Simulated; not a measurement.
**CsGdC: one candidate of a structure search**

The task: take a trial cell of CsGdC to zero force and stress.

Computed with an electronic-structure code (DFT PBE, scalar-relativistic, plane waves, PAW, unless a step's input says otherwise).

## 1. The system as given

Symmetry: P-6m2, No. 187, hexagonal system. Conventional cell: a = 4.724 Å, b = 4.724 Å, c = 5.353 Å, α = 90.00°, β = 90.00°, γ = 120.00°. Cs (site symmetry -6m2) has 6 Gd at 3.82 Å and 6 C at 3.82 Å as nearest neighbours. Gd (site symmetry -6m2) is surrounded by 3 C at 2.73 Å. C (site symmetry -6m2) has 3 Gd at 2.73 Å and 6 Cs at 3.82 Å as nearest neighbours.

Coordinates:

```cif
data_structure
_symmetry_space_group_name_H-M 'P-6m2'
_symmetry_Int_Tables_number 187
_cell_length_a 4.7244
_cell_length_b 4.7244
_cell_length_c 5.3532
_cell_angle_alpha 90.000
_cell_angle_beta 90.000
_cell_angle_gamma 120.000
_cell_volume 103.48
loop_
_atom_site_label
_atom_site_type_symbol
_atom_site_symmetry_multiplicity
_atom_site_Wyckoff_symbol
_atom_site_fract_x
_atom_site_fract_y
_atom_site_fract_z
_atom_site_occupancy
Cs1 Cs 1 a 0.00000 0.00000 0.00000 1
Gd1 Gd 1 d 0.33333 0.66667 0.50000 1
C1 C 1 f 0.66667 0.33333 0.50000 1
```

The cell is invented: species swapped into a database cell of SrGaSi (P-6m2, No. 187), with Cs on the Sr sites, Gd on the Ga sites and C on the Si sites. The dimensions are guesses.

## 2. A first look at the guess

The input, input.yaml:

```yaml
crystal:
  lattice:
    - [4.72444733, 0.0, 0.0]
    - [-2.36222367, 4.09149141, 0.0]
    - [0.0, 0.0, 5.35320053]
  atoms:
    - { symbol: Cs, position: [0.0, 0.0, 0.0] }
    - { symbol: Gd, position: [0.33333333, 0.66666667, 0.5], spin: 7.0 }
    - { symbol: C, position: [0.66666667, 0.33333333, 0.5] }
basis:
  ecutwfc: 420
kpoints:
  mp_grid: { grid: [6, 6, 4] }
hamiltonian:
  xc: pbe
scf:
  occupations: { method: gaussian, width: 0.1 }
  lower_state_search: "off"
output:
  forces: true
  stress: true
  eigenvalues: true
  populations: true
magnetization:
  spin_polarized: true
```

Command:

```console
> dft run input.yaml --threads 1 --pin off --max-ram 2560MiB --backend cpu --events-out ev --progress --plain --runs-dir out
```

The log of the run (excerpt; [...] marks lines left out):

```text
[...]
SCF converged after 23 iterations
Magnetization: 6.9894 μB (18.9947 up, 12.0053 down)
Absolute magnetization: 7.8020 μB (∫|ρ↑−ρ↓|, with the PAW one-centre terms)
Spin contamination: 0.3268 ħ² per cell (⟨S²⟩ above its minimum at these occupations)
Per-site moments (μB) at R_I (Å): [(0.06252452319959277, 1.5763936264226088), (6.912228474773515, 1.1251601372854647), (-0.34155880662284, 1.1251601372854647)]
Free energy (F): -15250.908685 eV
[...]
E sigma→0 (E₀):  -15250.901258 eV
Entropy (-TS):   -0.014854 eV (-4.951 meV/atom)
Fermi energy:    7.055621 eV
[...]
--- Forces (eV/Å), atoms counted from 1 ---
  atom   1  Cs    -0.00000000    -0.00000000     0.00000000
  atom   2  Gd    -0.00000000    -0.00000000     0.00000000
  atom   3  C      0.00000000     0.00000000     0.00000000
[...]
--- Stress (GPa, compression-positive) ---
      -10.016695      -0.000000       0.000000
       -0.000000     -10.016695       0.000000
        0.000000       0.000000       1.568539
  P = ⅓ Tr σ = -6.1549 GPa (-61.549 kbar)
--- Band table (eV; the first three rows and the last of 42) ---
  k-point 0 ↑: bands = ["-38.1905", "-15.8845", "-15.4798", "-15.4798", "-15.4379", "-2.3050", "-2.1532", "-2.1532", "-0.8130", "2.4354", "2.4641", "2.4641", "2.5004", "2.5004", "2.6060", "2.6319", "5.7378", "6.1778", "6.1778", "7.7102", "8.6671", "8.8659", "8.8659"]
[...]
--- Löwdin populations: 3 sites ---
  site symbol       q [e]    m [muB]
     0     Cs      8.2952     0.0777
     1     Gd     17.6100     7.3463
     2      C      4.9070    -0.4623
  spilling = 0.006056 (of n_electrons = 31.000000)
```

Wall time 21 s (1 thread of Arm Neoverse V2, shared host); peak memory 0.38 GiB.

Per atom:

```csv
atom,moment in the atom's sphere (μB),Löwdin electrons
Cs1,0.06,8.30
Gd2,6.91,17.61
C3,-0.34,4.91
```

The Löwdin counts miss 0.19 of the 31 electrons, which the atomic orbitals do not span, so they are no charges.

Read-out: pressure -6.2 GPa, largest force 0.00 eV/Å, gap on this mesh none (metal). A guess like this is first relaxed loosely on the coarse mesh.

## 3. Rough relaxation on the coarse mesh

Changes to input.yaml since step 2:

```diff
@@ -25 +25,6 @@
   spin_polarized: true
+relax:
+  adjacent_minimum: "off"
+  f_tol: 0.04
+  max_steps: 70
+  cell: { stress_tol: 0.4 }
```

Command:

```console
> dft run input.yaml --threads 1 --pin off --max-ram 2560MiB --backend cpu --events-out ev --progress --plain --runs-dir out
```

The log of the run:

```text
Warning: RAYON_NUM_THREADS=1 ignored (pool sized by the plan → 1); use --threads N
Gd: projections on atomic orbitals take those of the free atom [Kr 4d10] 4f7 5s2 5p6 5d1 6s2, of charge +0.00 (hamiltonian.pseudopotentials.projection_atoms); the dataset's partial waves leave at most 2.5e-4 of an orbital's norm unspanned inside its sphere
Engine: dft, aarch64-unknown-linux-gnu
Pseudopotentials: kind: paw
Pseudopotential: Cs, paw, valence charge 9, recommended cutoff 420 eV (normal), Cs.paw
Pseudopotential: Gd, paw, valence charge 18, recommended cutoff 420 eV (normal), Gd.paw
Pseudopotential: C, paw, valence charge 4, recommended cutoff 420 eV (normal), C.paw
Functional definition: PBE
  parameter kappa = 0.804
  parameter beta = 0.06672455060314922
  exchange = pbe_x(kappa = kappa, mu = beta*pi^2/3)
  correlation = pbe_c(beta = beta)
Crystal: 3 atoms, lattice volume = 103.478 Å³
Basis set: ecut = 420 eV, 2015 PW (Γ), exchange–correlation on 64×64×72 points (8 copies of the dense FFT grid, shifted against one another)
Bands: 23, of which v1, the nominal top of the filled ones, is band 16 counted from 1 (15 counted from 0)
Symmetry: 12 space group operations
Space group: P-6m2 (ITA 187), of the structure as read, at distance tolerance 4.7e-5 Å
Magnetic group: BNS 187.209 (UNI 1439), of the structure as read, at distance tolerance 4.7e-5 Å
k-points: 21 of 144 (time reversal used)
Non-local potential: Cs, projectors of the file, l = 0: 3, l = 1: 2, l = 2: 2, l = 3: 2
Non-local potential: Gd, projectors of the file, l = 0: 3, l = 1: 2, l = 2: 2, l = 3: 3
Non-local potential: C, projectors of the file, l = 0: 2, l = 1: 2, l = 2: 1
PAW form: soft (Blöchl's): semilocal exchange-correlation on the pseudo side does not see the compensation charge
PAW one-centre angular grid: Cs, 194 points (default); XC on 64 Gauss nodes
PAW one-centre angular grid: Gd, 590 points (default); XC on 64 Gauss nodes
PAW one-centre angular grid: C, 110 points (default); XC on 64 Gauss nodes
Initial density: superposition of atomic densities (chi_scale 0.1, normalization cell, long waves kept (reshape's long-wave potential 0.01 eV rms))
Starting moments: Σ|m| = 7 μB on 1 of 3 sites
Initial wavefunctions: pseudopotential atomic-orbital guess
Functional: x = pbe(κ = 0.804, μ = 0.2195149727645171), c = pbe(β = 0.06672455060314922)
SCF iter   1: F=—  HF=-15248.905770 eV  |F-HF|=—  |Δ(HF+E_count)|=         —  Δρ=1.67e-1 (↑1.36e-1 ↓1.67e-1)  dr2=5.90e0  dr2_m=2.13e1  M=7.079 μB ∫|m|=7.370 μB  β_m=1.00  ethr=3.10e-3  ⟨swp⟩=6.2  Hψ=4775  notcnv=0
preconditioner: auto → Kerker (q_TF=auto, 2.232 Å⁻¹)  [metal: Δε(μ)=0.074 eV  Ē_g=6.191 eV  σ=0.100 eV  W_gap=0.40  n_scr=20 (ndim 8)  ℏωp=16.7 eV  f_vac=0.000  D(μ)=0.46/eV (n_scr^D=0)]
spin=Collinear: Kerker preconditioning applied to the charge; magnetization (m = ρ↑ − ρ↓) channel mixes plain (no charge-response kernel on spin).
SCF iter   2: F=—  HF=-15244.436469 eV  |F-HF|=—  |Δ(HF+E_count)|=    4.47e0  Δρ=6.37e-2 (↑1.22e-2 ↓6.37e-2)  dr2=5.06e0  dr2_m=8.81e-1  M=6.229 μB ∫|m|=6.346 μB  β_m=0.20  ethr=3.10e-3  ⟨swp⟩=3.0  Hψ=2605  notcnv=0  defer=70
Mixer restart at iter 2: flushing history
SCF iter   3: F=—  HF=-15247.463468 eV  |F-HF|=—  |Δ(HF+E_count)|=    3.03e0  Δρ=3.76e-2 (↑1.24e-2 ↓3.76e-2)  dr2=3.60e0  dr2_m=2.20e-1  M=7.000 μB ∫|m|=7.306 μB  β_m=0.45  ethr=3.10e-3  ⟨swp⟩=3.4  Hψ=2541  notcnv=0  defer=28
Mixer restart at iter 3: flushing history
SCF iter   4: F=—  HF=-15247.911902 eV  |F-HF|=—  |Δ(HF+E_count)|=   4.48e-1  Δρ=2.42e-2 (↑1.03e-2 ↓2.42e-2)  dr2=1.85e0  dr2_m=7.26e-2  M=7.003 μB ∫|m|=7.290 μB  β_m=0.92  ethr=3.10e-3  ⟨swp⟩=2.7  Hψ=1855  notcnv=0  defer=28
Mixer restart at iter 4: flushing history
SCF iter   5: F=—  HF=-15249.091468 eV  |F-HF|=—  |Δ(HF+E_count)|=    1.18e0  Δρ=8.65e-3 (↑8.23e-3 ↓8.65e-3)  dr2=2.57e-1  dr2_m=2.64e-2  M=6.957 μB ∫|m|=7.153 μB  β_m=0.30  ethr=3.10e-3  ⟨swp⟩=2.7  Hψ=1960  notcnv=0  defer=28
SCF iter   6: F=—  HF=-15250.032113 eV  |F-HF|=—  |Δ(HF+E_count)|=   9.41e-1  Δρ=8.46e-3 (↑7.12e-3 ↓8.46e-3)  dr2=4.07e-1  dr2_m=1.38e-3  M=7.027 μB ∫|m|=7.298 μB  β_m=1.00  ethr=8.28e-4  ⟨swp⟩=2.5  Hψ=2246  notcnv=0  defer=37
SCF iter   7: F=—  HF=-15250.484059 eV  |F-HF|=—  |Δ(HF+E_count)|=   4.52e-1  Δρ=2.96e-2 (↑6.19e-3 ↓2.96e-2)  dr2=1.24e0  dr2_m=2.04e-1  M=6.797 μB ∫|m|=7.093 μB  β_m=0.30  ethr=8.28e-4  ⟨swp⟩=3.1  Hψ=1803  notcnv=0  defer=38
SCF iter   8: F=—  HF=-15250.649930 eV  |F-HF|=—  |Δ(HF+E_count)|=   1.66e-1  Δρ=9.97e-3 (↑3.96e-3 ↓9.97e-3)  dr2=7.55e-2  dr2_m=4.08e-2  M=7.052 μB ∫|m|=7.424 μB  β_m=1.00  ethr=8.28e-4  ⟨swp⟩=3.1  Hψ=2012  notcnv=0  defer=20
SCF iter   9: F=—  HF=-15250.754872 eV  |F-HF|=—  |Δ(HF+E_count)|=   1.05e-1  Δρ=2.39e-3 (↑2.39e-3 ↓1.36e-3)  dr2=3.39e-3  dr2_m=2.90e-3  M=7.013 μB ∫|m|=7.487 μB  β_m=0.30  ethr=2.44e-4  ⟨swp⟩=2.0  Hψ=1471  notcnv=0  defer=27
SCF iter  10: F=—  HF=-15250.830066 eV  |F-HF|=—  |Δ(HF+E_count)|=   7.52e-2  Δρ=2.13e-3 (↑1.84e-3 ↓2.13e-3)  dr2=2.36e-2  dr2_m=9.66e-4  M=7.010 μB ∫|m|=7.497 μB  β_m=1.00  ethr=1.09e-5  ⟨swp⟩=2.0  Hψ=1749  notcnv=0  defer=27
SCF iter  11: F=—  HF=-15250.868978 eV  |F-HF|=—  |Δ(HF+E_count)|=   3.89e-2  Δρ=1.32e-3 (↑1.32e-3 ↓1.21e-3)  dr2=3.52e-3  dr2_m=9.18e-4  M=6.995 μB ∫|m|=7.571 μB  β_m=1.00  ethr=1.09e-5  ⟨swp⟩=2.0  Hψ=1766  notcnv=0  defer=27
SCF iter  12: F=—  HF=-15250.889724 eV  |F-HF|=—  |Δ(HF+E_count)|=   2.07e-2  Δρ=1.58e-3 (↑1.35e-3 ↓1.58e-3)  dr2=5.85e-3  dr2_m=8.14e-4  M=6.991 μB ∫|m|=7.652 μB  β_m=1.00  ethr=1.09e-5  ⟨swp⟩=2.0  Hψ=1706  notcnv=0  defer=27
SCF iter  13: F=—  HF=-15250.899239 eV  |F-HF|=—  |Δ(HF+E_count)|=   9.52e-3  Δρ=1.77e-3 (↑1.29e-3 ↓1.77e-3)  dr2=8.34e-3  dr2_m=4.91e-4  M=6.986 μB ∫|m|=7.710 μB  β_m=1.00  ethr=1.09e-5  ⟨swp⟩=2.0  Hψ=1081  notcnv=0  defer=27
SCF iter  14: F=—  HF=-15250.903874 eV  |F-HF|=—  |Δ(HF+E_count)|=   4.64e-3  Δρ=1.45e-3 (↑1.04e-3 ↓1.45e-3)  dr2=7.75e-3  dr2_m=1.26e-4  M=6.990 μB ∫|m|=7.742 μB  β_m=1.00  ethr=1.09e-5  ⟨swp⟩=2.4  Hψ=1476  notcnv=0  defer=28
SCF iter  15: F=—  HF=-15250.905510 eV  |F-HF|=—  |Δ(HF+E_count)|=   1.64e-3  Δρ=6.43e-4 (↑6.43e-4 ↓3.99e-4)  dr2=2.66e-4  dr2_m=2.28e-4  M=6.988 μB ∫|m|=7.753 μB  β_m=0.30  ethr=1.09e-5  ⟨swp⟩=2.0  Hψ=1583  notcnv=0  defer=28
Mixer restart at iter 15: flushing history
spin-set hold released at iteration 15 (site moments' squared step at or under half its running peak, from the soft ceiling on): the magnetisation degrees of freedom join the quasi-Newton model from the next iteration; the mixer history was flushed
SCF iter  16: F=—  HF=-15250.906954 eV  |F-HF|=—  |Δ(HF+E_count)|=   1.44e-3  Δρ=6.49e-4 (↑4.38e-4 ↓6.49e-4)  dr2=1.23e-4  dr2_m=2.62e-4  M=6.986 μB ∫|m|=7.754 μB  β_m=0.57  ethr=8.59e-7  ⟨swp⟩=2.0  Hψ=1288  notcnv=0  defer=28
SCF iter  17: F=—  HF=-15250.909393 eV  |F-HF|=—  |Δ(HF+E_count)|=   2.44e-3  Δρ=1.66e-3 (↑4.45e-4 ↓1.66e-3)  dr2=5.87e-3  dr2_m=3.64e-4  M=6.993 μB ∫|m|=7.784 μB  β_m=0.34  ethr=3.98e-7  ⟨swp⟩=2.5  Hψ=1814  notcnv=0  defer=28  recentre
SCF iter  18: F=—  HF=-15250.908496 eV  |F-HF|=—  |Δ(HF+E_count)|=   8.97e-4  Δρ=1.98e-4 (↑1.98e-4 ↓1.71e-4)  dr2=2.13e-5  dr2_m=3.06e-5  M=6.988 μB ∫|m|=7.773 μB  β_m=0.71  ethr=3.98e-7  ⟨swp⟩=2.1  Hψ=1757  notcnv=0  defer=28
SCF iter  19: F=—  HF=-15250.908626 eV  |F-HF|=—  |Δ(HF+E_count)|=   1.30e-4  Δρ=1.21e-4 (↑1.21e-4 ↓1.07e-4)  dr2=1.74e-5  dr2_m=1.10e-5  M=6.989 μB ∫|m|=7.785 μB  β_m=0.86  ethr=6.87e-8  ⟨swp⟩=2.0  Hψ=1625  notcnv=0  defer=36
SCF iter  20: F=—  HF=-15250.908687 eV  |F-HF|=—  |Δ(HF+E_count)|=   6.12e-5  Δρ=7.83e-5 (↑4.49e-5 ↓7.83e-5)  dr2=1.46e-5  dr2_m=1.28e-6  M=6.990 μB ∫|m|=7.803 μB  β_m=0.87  ethr=5.63e-8  ⟨swp⟩=2.0  Hψ=1569  notcnv=0  defer=36
SCF iter  21: F=—  HF=-15250.908683 eV  |F-HF|=—  |Δ(HF+E_count)|=   4.38e-6  Δρ=3.81e-5 (↑3.81e-5 ↓2.36e-5)  dr2=2.71e-6  dr2_m=4.86e-7  M=6.990 μB ∫|m|=7.805 μB  β_m=0.84  ethr=4.71e-8  ⟨swp⟩=2.1  Hψ=1388  notcnv=0  defer=36
SCF iter  22: F=—  HF=-15250.908685 eV  |F-HF|=—  |Δ(HF+E_count)|=   1.81e-6  Δρ=1.80e-5 (↑1.32e-5 ↓1.80e-5)  dr2=4.05e-7  dr2_m=1.46e-7  M=6.990 μB ∫|m|=7.804 μB  β_m=0.92  ethr=8.74e-9  ⟨swp⟩=2.5  Hψ=1538  notcnv=0  defer=36
SCF iter  23: F=-15250.908685 eV  HF=-15250.908685 eV  |F-HF|=5.50e-8  |Δ(HF+E_count)|=   6.05e-7  Δρ=5.76e-6 (↑2.42e-6 ↓5.76e-6)  dr2=6.32e-8  dr2_m=5.68e-9  M=6.989 μB ∫|m|=7.802 μB  ethr=3.23e-10  ⟨swp⟩=5.8  Hψ=4734  notcnv=0
SCF 1 converged in 23 iterations: F = -15250.908685 eV  dr2 = 6.32e-8
relax step   1: F+E_penalty+E_count = -15250.90868525 eV  Δ(F+E_penalty+E_count) = +0.000e0 eV  max|allowed force component| = 3.523e-16 eV/Å  Δτ_max = 0.0000 Å  P = -6.155 GPa  Ω = 103.478 Å³  (23 SCF iters, dr2 threshold 1.00e-7 eV, accepted)
[... from here on, the SCF cycles and remarks between the steps are left out ...]
relax step   2: F+E_penalty+E_count = -15251.50057348 eV  Δ(F+E_penalty+E_count) = -5.919e-1 eV  max|allowed force component| = 2.375e-16 eV/Å  Δτ_max = 0.0000 Å  P = -4.440 GPa  Ω = 94.716 Å³  energy of the carried Pulay correction = +3.489e-3 eV  (9 SCF iters, dr2 threshold 3.00e-7 eV, accepted)
relax step   3: F+E_penalty+E_count = -15251.88487033 eV  Δ(F+E_penalty+E_count) = -3.843e-1 eV  max|allowed force component| = 1.758e-16 eV/Å  Δτ_max = 0.0000 Å  P = -1.178 GPa  Ω = 86.771 Å³  energy of the carried Pulay correction = +6.948e-3 eV  (10 SCF iters, dr2 threshold 3.00e-7 eV, accepted)
relax step   4: F+E_penalty+E_count = -15252.00153485 eV  Δ(F+E_penalty+E_count) = -1.167e-1 eV  max|allowed force component| = 4.934e-17 eV/Å  Δτ_max = 0.0000 Å  P = +1.490 GPa  Ω = 84.662 Å³  energy of the carried Pulay correction = +8.116e-3 eV  (8 SCF iters, dr2 threshold 3.00e-7 eV, accepted)
relax step   5: F+E_penalty+E_count = -15252.04763671 eV  Δ(F+E_penalty+E_count) = -4.610e-2 eV  max|allowed force component| = 2.860e-16 eV/Å  Δτ_max = 0.0000 Å  P = +0.645 GPa  Ω = 88.807 Å³  energy of the carried Pulay correction = +6.534e-3 eV  (9 SCF iters, dr2 threshold 3.00e-7 eV, accepted)
relax step   6: F+E_penalty+E_count = -15252.05852022 eV  Δ(F+E_penalty+E_count) = -1.088e-2 eV  max|allowed force component| = 4.337e-16 eV/Å  Δτ_max = 0.0000 Å  P = -0.130 GPa  Ω = 92.944 Å³  energy of the carried Pulay correction = +5.038e-3 eV  (10 SCF iters, dr2 threshold 3.00e-7 eV, accepted)
relax step   7: F+E_penalty+E_count = -15252.07818897 eV  Δ(F+E_penalty+E_count) = -1.967e-2 eV  max|allowed force component| = 3.724e-16 eV/Å  Δτ_max = 0.0000 Å  P = +0.124 GPa  Ω = 92.944 Å³  stress off target by 5.47e-1 GPa  SCF on the basis re-selected at this cell (its energy is not comparable with the rows above)  (7 SCF iters)
relax step   8: F+E_penalty+E_count = -15252.08146374 eV  Δ(F+E_penalty+E_count) = -3.275e-3 eV  max|allowed force component| = 1.931e-16 eV/Å  Δτ_max = 0.0000 Å  P = +0.101 GPa  Ω = 94.158 Å³  energy of the carried Pulay correction = -4.343e-4 eV  (8 SCF iters, dr2 threshold 3.00e-7 eV, accepted)
relax step   9: F+E_penalty+E_count = -15252.08197609 eV  Δ(F+E_penalty+E_count) = -5.124e-4 eV  max|allowed force component| = 2.359e-16 eV/Å  Δτ_max = 0.0000 Å  P = +0.109 GPa  Ω = 94.158 Å³  stress off target by 2.34e-1 GPa  SCF on the basis re-selected at this cell (its energy is not comparable with the rows above)  (6 SCF iters)
basis re-selected at this cell: Δ(F+E_penalty+E_count) = -5.124e-4 eV, ΔP = +0.007 GPa vs the last step (what re-selecting the basis moved, of the pressure what is left beyond the Pulay correction that the steps carried, after the strain that the cell walked since its last selection, with what the two solves' SCF thresholds leave and, on support functions, any second-order correction that the steps lacked; it is no measure of the basis error at this ecutwfc). This SCF's stress stands 2.34e-1 GPa from its target on what of the cell is left free (relax.cell.stress_tol is 4.00e-1 GPa) and its largest allowed force component is 2.36e-16 eV/Å (relax.f_tol is 4.00e-2 eV/Å): within both
SCF converged after 6 iterations
Magnetization: 6.9549 μB (18.9774 up, 12.0226 down)
Absolute magnetization: 7.7449 μB (∫|ρ↑−ρ↓|, with the PAW one-centre terms)
Spin contamination: 0.3449 ħ² per cell (⟨S²⟩ above its minimum at these occupations)
Per-site moments (μB) at R_I (Å): [(0.10714214998066547, 1.6494525374486881), (6.765573393386983, 0.978762693907603), (-0.3303053759715086, 0.978762693907603)]
Free energy (F): -15252.081976 eV
Harris-Foulkes:  -15252.081976 eV  (|F-HF|=1.82e-11)
Internal energy: -15252.067825 eV  (E = F + TS)
E sigma→0 (E₀):  -15252.074901 eV
Entropy (-TS):   -0.014151 eV (-4.717 meV/atom)
Fermi energy:    8.413033 eV
--- Per-component energies (eV) ---
  E_band       = -106.015213
  E_kinetic    = 629.418972
  E_local      = -3219.217947  (includes V_loc(G=0)·N_el)
  E_nonlocal   = 347.973415
  E_hartree    = 1352.114001
  E_xc         = -454.534981
  E_vxc        = -437.495374  (∫ρ·V_xc dr)
  E_paw        = -11615.040115  (= ΣΔE_a)
  E_vpaw       = -130.922459  (= ΣTr[D̂ρ^β])
  E_aug_tail   = 0.000004  (compensation charges beyond the density's cutoff)
  E_ewald      = -2292.781175
  E_smearing   = -0.014151  (= −TS)
  E_closure    = -0.000000  (closes the sum)
  Σ components = -15252.081976   (vs F -15252.081976, Δ=0.00e0)
--- Forces (eV/Å), atoms counted from 1 ---
  atom   1  Cs    -0.00000000    -0.00000000     0.00000000
  atom   2  Gd     0.00000000    -0.00000000     0.00000000
  atom   3  C      0.00000000     0.00000000    -0.00000000
  max |Σ_I F_I| component: 1.80e-16 eV/Å
--- Stress (GPa, compression-positive) ---
        0.045803      -0.000000      -0.000000
        0.000000       0.045803       0.000000
       -0.000000       0.000000       0.234075
  P = ⅓ Tr σ = 0.1086 GPa (1.086 kbar)
--- Band table (eV; the first three rows and the last of 42) ---
  k-point 0 ↑: bands = ["-35.8338", "-15.1178", "-13.6276", "-13.1375", "-13.1375", "-1.9463", "-1.4037", "-1.4037", "-0.1920", "4.5759", "4.6553", "4.6553", "4.7133", "4.7133", "4.8440", "4.9015", "6.9109", "7.0289", "7.0289", "8.1657", "10.1660", "11.3864", "11.3864"]
  k-point 1 ↑: bands = ["-35.8338", "-15.1232", "-13.6191", "-13.1375", "-13.1375", "-2.0399", "-1.4039", "-1.4039", "-0.0685", "4.5726", "4.6546", "4.6546", "4.7142", "4.7142", "4.8563", "4.9015", "6.7875", "7.0165", "7.0165", "8.4779", "10.0160", "10.9970", "10.9970"]
  k-point 2 ↑: bands = ["-35.8338", "-15.1285", "-13.6106", "-13.1375", "-13.1375", "-2.1236", "-1.4040", "-1.4040", "0.0456", "4.5692", "4.6540", "4.6540", "4.7151", "4.7151", "4.8695", "4.9015", "6.6746", "7.0046", "7.0046", "9.2511", "9.2628", "10.8063", "10.8063"]
  k-point 20 ↓: bands = ["-32.7793", "-14.9093", "-11.3700", "-11.2199", "-11.1003", "-2.2254", "-2.2239", "-1.6271", "0.6713", "6.9682", "7.1587", "8.4726", "9.3552", "9.6184", "9.6339", "9.7786", "9.9733", "9.9767", "9.9912", "10.0946", "10.4188", "11.0694", "11.0705"]
--- Relaxed structure (7 steps of the walk, 7 accepted, 2 SCFs on fresh bases) ---
  F+E_penalty+E_count = -15252.08197609 eV   max|allowed force component| = 2.359e-16 eV/Å   (the final SCF, on the basis selected at the relaxed cell)
  cell:  # Å, volume = 94.1578 Å³
    - [4.109737489456857, 2.5111486716180546e-9, -3.755068118586557e-34]
    - [-2.0548687469031472, 3.5591370674993463, -1.4443854683184563e-34]
    - [-4.254811455747089e-34, -4.346312777376059e-34, 6.437205468769482]
  atoms:
    - { symbol: Cs, position: [-1.1031485636558212e-32, -5.104652112649799e-33, 0.0] }
    - { symbol: Gd, position: [0.33333333333333326, 0.6666666666666665, 0.5] }
    - { symbol: C, position: [0.6666666666666666, 0.3333333333333333, 0.5] }
--- Löwdin populations: 3 sites ---
  site symbol       q [e]    m [muB]
     0     Cs      8.3092     0.0869
     1     Gd     17.7182     7.2490
     2      C      4.7762    -0.4484
  spilling = 0.006332 (of n_electrons = 31.000000)
```

Wall time 1.8 min (1 thread of Arm Neoverse V2, shared host); peak memory 0.39 GiB.

The steps of the relaxation:

| step | energy from step 1 (eV/cell) | largest force component (eV/Å) | pressure (GPa) | volume (Å³) |
| --- | --- | --- | --- | --- |
| 1 | 0.0000 | 0.0000 | -6.15 | 103.48 |
| 2 | -0.5919 | 0.0000 | -4.44 | 94.72 |
| 3 | -0.9762 | 0.0000 | -1.18 | 86.77 |
| 4 | -1.0928 | 0.0000 | 1.49 | 84.66 |
| 5 | -1.1390 | 0.0000 | 0.65 | 88.81 |
| 6 | -1.1498 | 0.0000 | -0.13 | 92.94 |
| 7 | -1.1695 | 0.0000 | 0.12 | 92.94 |
| 8 | -1.1728 | 0.0000 | 0.10 | 94.16 |
| 9 | -1.1733 | 0.0000 | 0.11 | 94.16 |

Step 1 is the start. Steps 7, 9 each repeat the geometry before them on a plane-wave basis chosen anew, so the energy can jump there without any move.

|  | before | after | change |
| --- | --- | --- | --- |
| a (Å) | 4.724 | 4.110 | -13.0 % |
| b (Å) | 4.724 | 4.110 | -13.0 % |
| c (Å) | 5.353 | 6.437 | +20.2 % |
| volume (Å³/atom) | 34.49 | 31.39 | -9.0 % |
| shortest distance (Å) | 2.728 | 2.373 | -13.0 % |
| space group (0.01 Å) | P-6m2 | P-6m2 | same |

The run keeps the 12 symmetry operations of the start, so it could not have lowered the symmetry.

Site by site:

```csv
atom,moment in the atom's sphere (μB),Löwdin electrons
Cs1,0.11,8.31
Gd2,6.77,17.72
C3,-0.33,4.78
```

The Löwdin counts miss 0.20 of the 31 electrons, which the atomic orbitals do not span, so they are no charges.

(Part 1 of 2 ends here.)
